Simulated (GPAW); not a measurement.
The system is Al3Pd.

```
Pd Al
1.0
     3.94691    0.00000    0.00000
     0.00000    3.94691    0.00000
     0.00000    0.00000    3.94691
Pd Al
1 3
Direct
  0.00000 0.00000 0.00000
  0.50000 0.50000 0.00000
  0.50000 0.00000 0.50000
  0.00000 0.50000 0.50000
```

The cell comes from a database or a generator and needn't be the stable form of this composition.

| Quantity | Value |
| --- | --- |
| Program | GPAW 26.7.0 |
| Task | relaxation of cell and atoms |
| Functional | PBEsol |
| Dispersion | D3 |
| Potentials or basis | PAW data sets generated in the run's folder for this functional |
| Cutoff | 600 eV |
| Basis | pw |
| k mesh | 7 × 7 × 7 |
| Occupations | fermi-dirac, width 0.05 eV |
| Spin | no spin polarisation |

At the start: pressure -4.2 GPa; volume 15.37 Å³/atom.

How do energy, volume and symmetry change on relaxing?

Over 3 steps the energy falls by 7.8 meV/atom and the volume is 14.78 Å³/atom (-3.9 %); space group Pm-3m (No. 221, to 0.05 Å).

The path:
```tsv
step	energy change (eV)	largest force (eV/Å)	pressure (GPa)	volume (Å³)
1	0.0000	0.0000	-4.24	61.49
2	-0.0067	0.0000	-3.79	61.22
3	-0.0312	0.0000	0.21	59.11
```

Final structure:
```
CELL_PARAMETERS angstrom
3.89546 0.00000 0.00000
0.00000 3.89546 0.00000
0.00000 0.00000 3.89546
ATOMIC_POSITIONS crystal
Pd 0.00000 0.00000 0.00000
Al 0.50000 0.50000 0.00000
Al 0.50000 0.00000 0.50000
Al 0.00000 0.50000 0.50000
```

Caveat: the real-space grid changes only in steps as the cell moves; pairwise dispersion overbinds metals, which lowers pressure and volume.

The PBEsol+D3 cell relaxation behind this (4 atoms in its input) took 69 s of wall time on one thread of Intel Xeon Platinum 8259CL (Skylake/Cascade Lake). The host was shared, so the time is rough.
